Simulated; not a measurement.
# Cd2SiO4: the cell at several levels of theory, part 2 of 2

Plane waves. Earlier steps stand in the parts before.

## (3) Relaxation with r2SCAN

It starts from the cell of step 2.

input.yaml reads:

```yaml
crystal:
  lattice:
    - [0.0, 5.0073918871, 5.9678483515]
    - [3.0535132459, 0.0, 5.9678483515]
    - [3.0535132459, 5.0073918871, 0.0]
  atoms:
    - { symbol: Cd, position: [0.5636649211, 0.9363350789, 0.5636649211] }
    - { symbol: Cd, position: [0.9363350789, 0.5636649211, 0.9363350789] }
    - { symbol: Cd, position: [0.6863350789, 0.3136649211, 0.6863350789] }
    - { symbol: Cd, position: [0.3136649211, 0.6863350789, 0.3136649211] }
    - { symbol: Si, position: [0.25, 0.25, 0.25] }
    - { symbol: Si, position: [0.0, 0.0, 0.0] }
    - { symbol: O, position: [0.2728093517, 0.3755976955, 0.4336663108] }
    - { symbol: O, position: [0.917926642, 0.4336663108, 0.3755976955] }
    - { symbol: O, position: [0.4336663108, 0.917926642, 0.2728093517] }
    - { symbol: O, position: [0.3755976955, 0.2728093517, 0.917926642] }
    - { symbol: O, position: [0.9771906483, 0.8744023045, 0.8163336892] }
    - { symbol: O, position: [0.332073358, 0.8163336892, 0.8744023045] }
    - { symbol: O, position: [0.8744023045, 0.9771906483, 0.332073358] }
    - { symbol: O, position: [0.8163336892, 0.332073358, 0.9771906483] }
kpoints:
  mp_grid: { grid: [6, 6, 6] }
hamiltonian:
  xc: r2scan
scf:
  occupations: { method: fermi_dirac, width: 0.02 }
relax:
  f_tol: 0.005
  cell: {}
output:
  write_density: true
  write_potential: true
  elf: true
  volumetric_format: npy
```

Standard output:

```text
Engine: dft, x86_64-unknown-linux-gnu
Pseudopotentials: kind: paw
Pseudopotential: Cd, paw, valence charge 20, recommended cutoff 500 eV (meta_gga), Cd.paw
Pseudopotential: Si, paw, valence charge 4, recommended cutoff 500 eV (meta_gga), Si.paw
Pseudopotential: O, paw, valence charge 6, recommended cutoff 500 eV (meta_gga), O.paw
Functional definition: r2SCAN
  parameter k0 = 0.174
  parameter k1 = 0.065
  parameter a1 = 4.9479
  exchange = r2scan_x(k0 = k0, k1 = k1, a1 = a1)
  correlation = r2scan_c
Crystal: 14 atoms, lattice volume = 182.498 Å³
Basis set: ecut = 500 eV, 4605 PW (Γ), exchange–correlation on 240×200×180 points (64 copies of the dense FFT grid, shifted against one another)
Bands: 82, of which v1, the nominal top of the filled ones, is band 68 counted from 1 (67 counted from 0)
Symmetry: 8 space group operations
Space group: Fddd (ITA 70), of the structure as read, at distance tolerance 5.7e-5 Å
k-points: 46 of 216
Non-local potential: Cd, projectors of the file, l = 0: 3, l = 1: 2, l = 2: 2, l = 3: 1
Non-local potential: Si, projectors of the file, l = 0: 2, l = 1: 2, l = 2: 2
Non-local potential: O, projectors of the file, l = 0: 2, l = 1: 2, l = 2: 1
PAW form: soft (Blöchl's): semilocal exchange-correlation on the pseudo side does not see the compensation charge
PAW frozen core: Cd, regenerated for the run's functional (the file was generated under x = pbe(κ = 0.804, μ = 0.2195149727645171), c = pbe(β = 0.06672455060314922))
PAW frozen core: Si, regenerated for the run's functional (the file was generated under x = pbe(κ = 0.804, μ = 0.2195149727645171), c = pbe(β = 0.06672455060314922))
PAW frozen core: O, regenerated for the run's functional (the file was generated under x = pbe(κ = 0.804, μ = 0.2195149727645171), c = pbe(β = 0.06672455060314922))
PAW one-centre angular grid: Cd, 590 points (default); XC on 160 Gauss nodes
PAW one-centre angular grid: Si, 302 points (default); XC on 160 Gauss nodes
PAW one-centre angular grid: O, 302 points (default); XC on 160 Gauss nodes
Initial density: superposition of atomic densities (neutral atoms: chi_scale 0, normalization atom), corrected by the library's trained network
Initial wavefunctions: pseudopotential atomic-orbital guess
Functional: x = r2scan, c = r2scan; τ floored in thin density (d = 2e-4 eV/Å³)
SCF iter   1: F=—  HF=-38907.359924 eV  |F-HF|=—  |Δ(HF+E_count)|=         —  Δρ=9.28e-3  dr2=1.35e-1  dr2_τ=7.09e-1  ethr=1.77e-3  ⟨swp⟩=6.0  Hψ=15139  notcnv=0  defer=21
preconditioner: auto → Resta (q_TF=auto, 2.598 Å⁻¹)  ε∞=4.6  [insulator: Δε(μ)=2.080 eV  Ē_g=14.856 eV  σ=0.020 eV  W_gap=1.00  n_scr=50 (ndim 8)  ℏωp=28.0 eV  f_vac=0.045  D(μ)=0.00/eV (n_scr^D=0)  ε∞_Penn≈4.6]
SCF iter   2: F=—  HF=-38907.615959 eV  |F-HF|=—  |Δ(HF+E_count)|=   2.56e-1  Δρ=5.53e-3  dr2=3.28e-2  dr2_τ=4.68e-3  ethr=9.90e-5  ⟨swp⟩=3.0  Hψ=7220  notcnv=0  defer=409
SCF iter   3: F=—  HF=-38907.616178 eV  |F-HF|=—  |Δ(HF+E_count)|=   2.19e-4  Δρ=1.09e-3  dr2=1.71e-3  dr2_τ=3.09e-4  ethr=2.41e-5  ⟨swp⟩=2.0  Hψ=4702  notcnv=0  defer=409
SCF iter   4: F=—  HF=-38907.616913 eV  |F-HF|=—  |Δ(HF+E_count)|=   7.35e-4  Δρ=2.43e-4  dr2=6.77e-5  dr2_τ=9.78e-6  ethr=1.26e-6  ⟨swp⟩=2.0  Hψ=5666  notcnv=0  defer=409
SCF iter   5: F=—  HF=-38907.618691 eV  |F-HF|=—  |Δ(HF+E_count)|=   1.78e-3  Δρ=8.48e-5  dr2=1.30e-5  dr2_τ=1.07e-6  ethr=4.98e-8  ⟨swp⟩=2.0  Hψ=5755  notcnv=0  defer=409
SCF iter   6: F=—  HF=-38907.618690 eV  |F-HF|=—  |Δ(HF+E_count)|=   1.07e-6  Δρ=1.79e-5  dr2=4.98e-7  dr2_τ=4.18e-8  ethr=9.52e-9  ⟨swp⟩=2.0  Hψ=5498  notcnv=0  defer=409
SCF iter   7: F=-38907.618690 eV  HF=-38907.618690 eV  |F-HF|=1.12e-8  |Δ(HF+E_count)|=   2.19e-7  Δρ=5.55e-6  dr2=5.90e-8  dr2_τ=3.92e-9  ethr=7.35e-11  ⟨swp⟩=10.0  Hψ=36949  notcnv=0
SCF 1 converged in 7 iterations: F = -38907.618690 eV  dr2 = 5.90e-8
relax step   1: F+E_penalty+E_count = -38907.61868979 eV  Δ(F+E_penalty+E_count) = +0.000e0 eV  max|allowed force component| = 2.062e-1 eV/Å  Δτ_max = 0.0000 Å  P = -5.449 GPa  Ω = 182.498 Å³  (7 SCF iters, dr2 threshold 1.00e-7 eV, accepted)
Crystal: 14 atoms, lattice volume = 173.974 Å³
Basis set: ecut = 500 eV, 4391 PW (Γ), exchange–correlation on 240×200×180 points (64 copies of the dense FFT grid, shifted against one another)
Initial density: handed on by an earlier stage of this run
Initial wavefunctions: those handed on with the density
iter 1 solved again at ethr=3.31e-5 eV; its pass at ethr=3.10e-3 eV (dr2=4.50e-2 eV) is discarded
SCF iter   1: F=—  HF=-38907.387616 eV  |F-HF|=—  |Δ(HF+E_count)|=         —  Δρ=5.36e-3  dr2=4.46e-2  dr2_τ=6.28e-1  ethr=3.31e-5  ⟨swp⟩=3.3  Hψ=16365  notcnv=0
preconditioner: auto → Resta (q_TF=auto, 2.619 Å⁻¹)  ε∞=4.6  [insulator: Δε(μ)=2.179 eV  Ē_g=15.141 eV  σ=0.020 eV  W_gap=1.00  n_scr=50 (ndim 8)  ℏωp=28.7 eV  f_vac=0.025  D(μ)=0.00/eV (n_scr^D=0)  ε∞_Penn≈4.6]
SCF iter   2: F=—  HF=-38907.720569 eV  |F-HF|=—  |Δ(HF+E_count)|=   3.33e-1  Δρ=3.12e-3  dr2=1.58e-2  dr2_τ=7.50e-4  ethr=3.28e-5  ⟨swp⟩=3.5  Hψ=8320  notcnv=0  defer=1
SCF iter   3: F=—  HF=-38907.719742 eV  |F-HF|=—  |Δ(HF+E_count)|=   8.28e-4  Δρ=1.95e-3  dr2=3.87e-3  dr2_τ=4.59e-4  ethr=1.16e-5  ⟨swp⟩=2.5  Hψ=6815  notcnv=0  defer=1
SCF iter   4: F=—  HF=-38907.719503 eV  |F-HF|=—  |Δ(HF+E_count)|=   2.39e-4  Δρ=5.90e-4  dr2=4.13e-4  dr2_τ=2.43e-5  ethr=2.85e-6  ⟨swp⟩=2.0  Hψ=6363  notcnv=0  defer=1
SCF iter   5: F=—  HF=-38907.720520 eV  |F-HF|=—  |Δ(HF+E_count)|=   1.02e-3  Δρ=1.72e-4  dr2=4.25e-5  dr2_τ=7.51e-6  ethr=3.04e-7  ⟨swp⟩=2.0  Hψ=6892  notcnv=0  defer=1
SCF iter   6: F=—  HF=-38907.720522 eV  |F-HF|=—  |Δ(HF+E_count)|=   1.35e-6  Δρ=6.01e-5  dr2=4.33e-6  dr2_τ=3.39e-7  ethr=3.12e-8  ⟨swp⟩=2.0  Hψ=5775  notcnv=0  defer=1
SCF iter   7: F=-38907.720523 eV  HF=-38907.720523 eV  |F-HF|=2.31e-8  |Δ(HF+E_count)|=   1.31e-6  Δρ=1.30e-5  dr2=2.24e-7  dr2_τ=3.20e-8  ethr=1.03e-9  ⟨swp⟩=8.4  Hψ=28892  notcnv=0
SCF 2 converged in 7 iterations: F = -38907.720523 eV  dr2 = 2.24e-7
relax step   2: F+E_penalty+E_count = -38907.72052313 eV  Δ(F+E_penalty+E_count) = -1.018e-1 eV  max|allowed force component| = 2.689e-1 eV/Å  Δτ_max = 0.0228 Å  P = -0.036 GPa  Ω = 173.974 Å³  energy of the carried Pulay correction = +5.246e-3 eV  (7 SCF iters, dr2 threshold 1.40e-6 eV, accepted)
Crystal: 14 atoms, lattice volume = 175.372 Å³
Basis set: ecut = 500 eV, 4419 PW (Γ), exchange–correlation on 240×200×180 points (64 copies of the dense FFT grid, shifted against one another)
iter 1 solved again at ethr=4.36e-6 eV; its pass at ethr=3.10e-3 eV (dr2=5.93e-3 eV) is discarded
SCF iter   1: F=—  HF=-38907.719986 eV  |F-HF|=—  |Δ(HF+E_count)|=         —  Δρ=1.92e-3  dr2=6.05e-3  dr2_τ=8.26e-2  ethr=4.36e-6  ⟨swp⟩=3.2  Hψ=16084  notcnv=0
preconditioner: auto → Resta (q_TF=auto, 2.615 Å⁻¹)  ε∞=4.6  [insulator: Δε(μ)=2.203 eV  Ē_g=15.046 eV  σ=0.020 eV  W_gap=1.00  n_scr=50 (ndim 8)  ℏωp=28.6 eV  f_vac=0.040  D(μ)=0.00/eV (n_scr^D=0)  ε∞_Penn≈4.6]
SCF iter   2: F=—  HF=-38907.741265 eV  |F-HF|=—  |Δ(HF+E_count)|=   2.13e-2  Δρ=8.78e-4  dr2=1.26e-3  dr2_τ=1.15e-4  ethr=4.36e-6  ⟨swp⟩=2.6  Hψ=7194  notcnv=0
SCF iter   3: F=—  HF=-38907.743519 eV  |F-HF|=—  |Δ(HF+E_count)|=   2.25e-3  Δρ=3.65e-4  dr2=1.65e-4  dr2_τ=3.24e-5  ethr=9.25e-7  ⟨swp⟩=2.0  Hψ=5772  notcnv=0
SCF iter   4: F=—  HF=-38907.743507 eV  |F-HF|=—  |Δ(HF+E_count)|=   1.27e-5  Δρ=1.05e-4  dr2=1.36e-5  dr2_τ=1.03e-6  ethr=1.21e-7  ⟨swp⟩=2.0  Hψ=4842  notcnv=0
SCF iter   5: F=-38907.743509 eV  HF=-38907.743509 eV  |F-HF|=1.35e-7  |Δ(HF+E_count)|=   2.69e-6  Δρ=2.12e-5  dr2=8.00e-7  dr2_τ=1.00e-7  ethr=1.03e-9  ⟨swp⟩=6.3  Hψ=27144  notcnv=0
SCF 3 converged in 5 iterations: F = -38907.743509 eV  dr2 = 8.00e-7
relax step   3: F+E_penalty+E_count = -38907.74350942 eV  Δ(F+E_penalty+E_count) = -2.299e-2 eV  max|allowed force component| = 2.862e-2 eV/Å  Δτ_max = 0.0140 Å  P = -0.120 GPa  Ω = 175.372 Å³  energy of the carried Pulay correction = +4.369e-3 eV  (5 SCF iters, dr2 threshold 1.40e-6 eV, accepted)
[... 9 lines left out ...]
relax step   4: F+E_penalty+E_count = -38907.74421047 eV  Δ(F+E_penalty+E_count) = -7.010e-4 eV  max|allowed force component| = 1.434e-2 eV/Å  Δτ_max = 0.0032 Å  P = +0.028 GPa  Ω = 175.207 Å³  energy of the carried Pulay correction = +4.472e-3 eV  (5 SCF iters, dr2 threshold 1.53e-7 eV, accepted)
[... 9 lines left out ...]
relax step   5: F+E_penalty+E_count = -38907.74438337 eV  Δ(F+E_penalty+E_count) = -1.729e-4 eV  max|allowed force component| = 1.043e-2 eV/Å  Δτ_max = 0.0042 Å  P = +0.038 GPa  Ω = 175.178 Å³  energy of the carried Pulay correction = +4.490e-3 eV  (5 SCF iters, dr2 threshold 5.94e-8 eV, accepted)
[... 9 lines left out ...]
relax step   6: F+E_penalty+E_count = -38907.74475400 eV  Δ(F+E_penalty+E_count) = -3.706e-4 eV  max|allowed force component| = 4.224e-3 eV/Å  Δτ_max = 0.0009 Å  P = +0.031 GPa  Ω = 175.134 Å³  energy of the carried Pulay correction = +4.518e-3 eV  (4 SCF iters, dr2 threshold 2.06e-7 eV, accepted)
[... 10 lines left out ...]
relax step   7: F+E_penalty+E_count = -38907.74477207 eV  Δ(F+E_penalty+E_count) = -1.807e-5 eV  max|allowed force component| = 7.856e-4 eV/Å  Δτ_max = 0.0005 Å  P = +0.003 GPa  Ω = 175.146 Å³  energy of the carried Pulay correction = +4.510e-3 eV  (5 SCF iters, dr2 threshold 1.52e-8 eV, accepted)
Initial wavefunctions: pseudopotential atomic-orbital guess (no wavefunctions were taken with the density)
iter 1 solved again at ethr=1.68e-7 eV; its pass at ethr=3.10e-3 eV (dr2=2.28e-4 eV) is discarded
SCF iter   1: F=—  HF=-38907.737681 eV  |F-HF|=—  |Δ(HF+E_count)|=         —  Δρ=1.37e-4  dr2=3.42e-6  dr2_τ=2.31e-5  ethr=1.68e-7  ⟨swp⟩=3.1  Hψ=25601  notcnv=0
SCF iter   2: F=—  HF=-38907.740119 eV  |F-HF|=—  |Δ(HF+E_count)|=   2.44e-3  Δρ=7.11e-5  dr2=9.51e-7  dr2_τ=1.24e-6  ethr=2.51e-9  ⟨swp⟩=2.2  Hψ=6901  notcnv=0
SCF iter   3: F=—  HF=-38907.740120 eV  |F-HF|=—  |Δ(HF+E_count)|=   1.95e-6  Δρ=9.12e-6  dr2=5.85e-8  dr2_τ=2.55e-8  ethr=6.99e-10  ⟨swp⟩=2.0  Hψ=6133  notcnv=0
SCF iter   4: F=—  HF=-38907.740120 eV  |F-HF|=—  |Δ(HF+E_count)|=   5.37e-9  Δρ=1.53e-6  dr2=6.84e-10  dr2_τ=8.74e-10  ethr=4.30e-11  ⟨swp⟩=2.0  Hψ=6144  notcnv=0
SCF iter   5: F=-38907.740120 eV  HF=-38907.740120 eV  |F-HF|=6.55e-11  |Δ(HF+E_count)|=   1.17e-8  Δρ=3.40e-7  dr2=7.05e-11  dr2_τ=1.62e-11  ethr=1.00e-12  ⟨swp⟩=6.2  Hψ=16607  notcnv=0
SCF 8 converged in 5 iterations: F = -38907.740120 eV  dr2 = 7.05e-11
relax step   8: F+E_penalty+E_count = -38907.74012047 eV  Δ(F+E_penalty+E_count) = +4.652e-3 eV  max|allowed force component| = 8.521e-4 eV/Å  Δτ_max = 0.0000 Å  P = +0.011 GPa  Ω = 175.146 Å³  stress off target by 1.30e-2 GPa  SCF on the basis re-selected at this cell (its energy is not comparable with the rows above)  (5 SCF iters)
basis re-selected at this cell: Δ(F+E_penalty+E_count) = +4.652e-3 eV, ΔP = +0.008 GPa vs the last step (what re-selecting the basis moved, of the pressure what is left beyond the Pulay correction that the steps carried, after the strain that the cell walked since its last selection, with what the two solves' SCF thresholds leave and, on support functions, any second-order correction that the steps lacked; it is no measure of the basis error at this ecutwfc). This SCF's stress stands 1.30e-2 GPa from its target on what of the cell is left free (relax.cell.stress_tol is 5.00e-2 GPa) and its largest allowed force component is 8.52e-4 eV/Å (relax.f_tol is 5.00e-3 eV/Å): within both
SCF converged after 5 iterations
Free energy (F): -38907.740120 eV
Harris-Foulkes:  -38907.740120 eV  (|F-HF|=6.55e-11)
Internal energy: -38907.740120 eV  (E = F + TS)
E sigma→0 (E₀):  -38907.740120 eV
Fermi energy:    9.668276 eV
--- Per-component energies (eV) ---
  E_band       = -1840.452222
  E_kinetic    = 3538.061055
  E_local      = -15897.047136  (includes V_loc(G=0)·N_el)
  E_nonlocal   = 575.703913
  E_hartree    = 7156.978613
  E_xc         = -1367.531695
  E_vxc        = -1933.918362  (∫ρ·V_xc dr)
  E_paw        = -18756.170383  (= ΣΔE_a)
  E_vpaw       = -2565.010029  (= ΣTr[D̂ρ^β])
  E_aug_tail   = 0.008413  (compensation charges beyond the density's cutoff)
  E_vtau       = 127.792763  (kinetic-family band-sum trace: ∫τ·v_τ [+ j·A + Jᵃ·Aᵃ] dr)
  E_ewald      = -14155.075424
  E_core_change = -2.667476  (= ΣΔE_core)
  E_smearing   = -0.000000  (= −TS)
  E_closure    = 0.000000  (closes the sum)
  Σ components = -38907.740120   (vs F -38907.740120, Δ=0.00e0)
--- Forces (eV/Å), atoms counted from 1 ---
  atom   1  Cd     0.00000000     0.00085211    -0.00000000
  atom   2  Cd    -0.00000000    -0.00085211    -0.00000000
  atom   3  Cd    -0.00000000    -0.00085211     0.00000000
  atom   4  Cd     0.00000000     0.00085211     0.00000000
  atom   5  Si    -0.00000000    -0.00000000     0.00000000
  atom   6  Si     0.00000000     0.00000000    -0.00000000
  atom   7  O     -0.00006662     0.00074130    -0.00019242
  atom   8  O     -0.00006662    -0.00074130     0.00019242
  atom   9  O      0.00006662     0.00074130     0.00019242
  atom  10  O      0.00006662    -0.00074130    -0.00019242
  atom  11  O      0.00006662    -0.00074130     0.00019242
  atom  12  O      0.00006662     0.00074130    -0.00019242
  atom  13  O     -0.00006662     0.00074130     0.00019242
  atom  14  O     -0.00006662    -0.00074130    -0.00019242
  max |Σ_I F_I| component: 6.51e-19 eV/Å
--- Stress (GPa, compression-positive) ---
        0.006558       0.000000      -0.000000
        0.000000       0.013007      -0.000000
       -0.000000      -0.000000       0.011952
  P = ⅓ Tr σ = 0.0105 GPa (0.105 kbar)
--- Band table (eV; the first three rows and the last of 46) ---
  k-point 0: bands = ["-94.1509", "-94.1508", "-94.1505", "-94.1504", "-54.4083", "-54.4083", "-54.4066", "-54.4061", "-54.3644", "-54.3642", "-54.3562", "-54.3561", "-54.2627", "-54.2612", "-54.2592", "-54.2585", "-11.0899", "-10.6578", "-9.6339", "-9.5805", "-9.4594", "-9.4099", "-9.3106", "-9.2331", "0.8569", "1.1147", "1.4838", "1.5247", "1.6749", "1.8156", "1.9157", "1.9531", "2.0671", "2.0968", "2.1288", "2.1772", "2.1927", "2.2549", "2.2862", "2.3481", "2.4457", "2.4516", "2.4876", "2.6416", "3.0437", "3.6511", "3.8800", "4.2203", "4.5628", "4.8674", "5.1952", "5.3723", "5.5220", "5.9133", "5.9410", "6.0641", "6.4718", "6.5242", "6.8260", "6.9301", "7.3732", "7.4981", "7.6779", "7.8203", "7.8386", "7.9468", "8.4234", "8.4558", "10.7476", "14.4390", "15.1630", "15.6112", "15.6634", "16.6213", "16.9617", "17.3098", "18.5320", "18.6888", "18.7071", "18.9965", "19.4855", "20.0198"]
  k-point 1: bands = ["-94.1509", "-94.1508", "-94.1505", "-94.1504", "-54.4082", "-54.4082", "-54.4066", "-54.4062", "-54.3638", "-54.3636", "-54.3567", "-54.3566", "-54.2625", "-54.2612", "-54.2593", "-54.2586", "-11.0432", "-10.6700", "-9.6247", "-9.6125", "-9.4455", "-9.4240", "-9.3208", "-9.2576", "0.9725", "1.1763", "1.5042", "1.5835", "1.7034", "1.7771", "1.9213", "1.9772", "2.0263", "2.0788", "2.0914", "2.1708", "2.2061", "2.2105", "2.3136", "2.3890", "2.4220", "2.4353", "2.4679", "2.6093", "3.0523", "3.6925", "4.0091", "4.1802", "4.3469", "4.9728", "5.0594", "5.2602", "5.4986", "5.9144", "5.9806", "6.3194", "6.4827", "6.5530", "6.7831", "6.9042", "7.1322", "7.3826", "7.6267", "7.6939", "7.9184", "8.0054", "8.3955", "8.4286", "11.2604", "14.3551", "14.9896", "15.3358", "16.0660", "16.3901", "17.0508", "17.4825", "18.3814", "18.8025", "18.9991", "19.2567", "19.7116", "19.8375"]
  k-point 2: bands = ["-94.1508", "-94.1507", "-94.1506", "-94.1505", "-54.4081", "-54.4080", "-54.4069", "-54.4065", "-54.3622", "-54.3621", "-54.3581", "-54.3581", "-54.2621", "-54.2611", "-54.2597", "-54.2588", "-10.9311", "-10.7026", "-9.6946", "-9.5994", "-9.4878", "-9.3893", "-9.3442", "-9.2956", "1.2018", "1.3001", "1.5589", "1.6975", "1.7106", "1.7791", "1.8990", "1.9382", "2.0014", "2.0334", "2.0847", "2.1965", "2.2257", "2.2548", "2.3093", "2.3453", "2.3974", "2.4159", "2.5094", "2.5359", "3.0632", "3.5011", "4.1783", "4.2252", "4.3079", "4.7639", "4.9969", "5.3130", "5.5202", "5.8495", "5.9742", "6.2288", "6.4190", "6.4568", "6.5893", "7.0082", "7.1299", "7.3263", "7.5914", "7.6944", "7.8407", "8.0182", "8.3700", "8.4077", "12.3286", "14.1760", "14.6508", "14.9273", "16.2698", "16.5079", "17.0450", "17.8642", "18.3637", "18.8231", "18.9085", "19.5420", "19.9368", "20.2081"]
  k-point 45: bands = ["-94.1509", "-94.1509", "-94.1504", "-94.1504", "-54.4083", "-54.4083", "-54.4063", "-54.4063", "-54.3643", "-54.3643", "-54.3561", "-54.3561", "-54.2610", "-54.2610", "-54.2599", "-54.2599", "-10.8466", "-10.8466", "-9.5483", "-9.5483", "-9.4275", "-9.4275", "-9.4024", "-9.4024", "1.0406", "1.0406", "1.7974", "1.7974", "1.8455", "1.8455", "2.0234", "2.0234", "2.1484", "2.1484", "2.1807", "2.1807", "2.2894", "2.2894", "2.3091", "2.3091", "2.3798", "2.3798", "2.5257", "2.5257", "3.4252", "3.4252", "4.1609", "4.1609", "4.3230", "4.3230", "4.9242", "4.9242", "5.1730", "5.1730", "5.9724", "5.9724", "6.5971", "6.5971", "6.9697", "6.9697", "7.2008", "7.2008", "7.2881", "7.2881", "8.4022", "8.4022", "8.4963", "8.4963", "13.0579", "13.0579", "16.0021", "16.0021", "16.6629", "16.6629", "17.0399", "17.0399", "18.1231", "18.1231", "18.3622", "18.3622", "20.2242", "20.2242"]
--- Relaxed structure (7 steps of the walk, 7 accepted, 1 SCFs on fresh bases) ---
  F+E_penalty+E_count = -38907.74012047 eV   max|allowed force component| = 8.521e-4 eV/Å   (the final SCF, on the basis selected at the relaxed cell)
  cell:  # Å, volume = 175.1461 Å³
    - [6.889923670206763e-18, 4.907307809173183, 5.935161214028963]
    - [3.0067317567606064, -3.113387024676065e-32, 5.935161214028963]
    - [3.0067317567606064, 4.907307809173183, 3.525302915066252e-18]
  atoms:
    - { symbol: Cd, position: [0.5656593938828912, 0.9343406061171088, 0.5656593938828909] }
    - { symbol: Cd, position: [0.9343406061171088, 0.5656593938828912, 0.9343406061171082] }
    - { symbol: Cd, position: [0.6843406061171089, 0.31565939388289105, 0.6843406061171089] }
    - { symbol: Cd, position: [0.3156593938828911, 0.6843406061171088, 0.31565939388289116] }
    - { symbol: Si, position: [0.24999999999999997, 0.24999999999999997, 0.25] }
    - { symbol: Si, position: [-8.474280125036994e-20, 5.457196026382421e-20, -4.6329330552647186e-20] }
    - { symbol: O, position: [0.2723276984052847, 0.3752588796792149, 0.43588278701570105] }
    - { symbol: O, position: [0.9165306348997995, 0.4358827870157012, 0.3752588796792147] }
    - { symbol: O, position: [0.4358827870157013, 0.9165306348997992, 0.2723276984052845] }
    - { symbol: O, position: [0.375258879679215, 0.2723276984052846, 0.9165306348997991] }
    - { symbol: O, position: [0.9776723015947156, 0.8747411203207852, 0.8141172129842983] }
    - { symbol: O, position: [0.33346936510020087, 0.814117212984299, 0.8747411203207847] }
    - { symbol: O, position: [0.8747411203207851, 0.9776723015947157, 0.3334693651002004] }
    - { symbol: O, position: [0.8141172129842988, 0.333469365100201, 0.9776723015947151] }
```

It took 35 s on 1 × NVIDIA H100 80GB HBM3 with 2 threads of AMD EPYC 7R13 (Zen 3), shared host; peak host memory 1.6 GiB.

The path of the relaxation:

| step | energy change (meV/atom) | largest force (eV/Å) | pressure (GPa) | volume (Å³/atom) |
| --- | --- | --- | --- | --- |
| 1 | 0.0 | 0.2062 | -5.45 | 13.036 |
| 2 | -7.3 | 0.2689 | -0.04 | 12.427 |
| 3 | -8.9 | 0.0286 | -0.12 | 12.527 |
| 4 | -9.0 | 0.0143 | 0.03 | 12.515 |
| 5 | -9.0 | 0.0104 | 0.04 | 12.513 |
| 6 | -9.0 | 0.0042 | 0.03 | 12.510 |
| 7 | -9.0 | 0.0008 | 0.00 | 12.510 |
| 8 | -8.7 | 0.0009 | 0.01 | 12.510 |

Step 8 solves the same cell on a plane-wave basis chosen anew, so the energy can jump there without a move.

The table lists every geometry solved, with passes on a fresh basis, whose energies don't compare exactly with the rows above.

```
                       before   after   change
                a (Å)   6.107   6.013  -1.53 %
                b (Å)  10.015   9.815  -2.00 %
                c (Å)  11.936  11.870  -0.55 %
     volume (Å³/atom)  13.036  12.510  -4.03 %
shortest distance (Å)   1.657   1.639  -1.07 %
          space group    Fddd    Fddd     same
```

## (4) The cells side by side

This closing draws on all 2 parts.

| level | a (Å) | b (Å) | c (Å) | volume (Å³/atom) | space group | SCF geometries |
| --- | --- | --- | --- | --- | --- | --- |
| PBE | 6.107 | 10.015 | 11.936 | 13.036 | Fddd | 10 |
| r2SCAN | 6.013 | 9.815 | 11.870 | 12.510 | Fddd | 8 |

What this shows: The first relaxation changed the volume by +3.4 % from the start. r2SCAN gives the smallest cell and PBE the largest; they differ by 4.2 % in volume, a mean of 1.4 % in length.
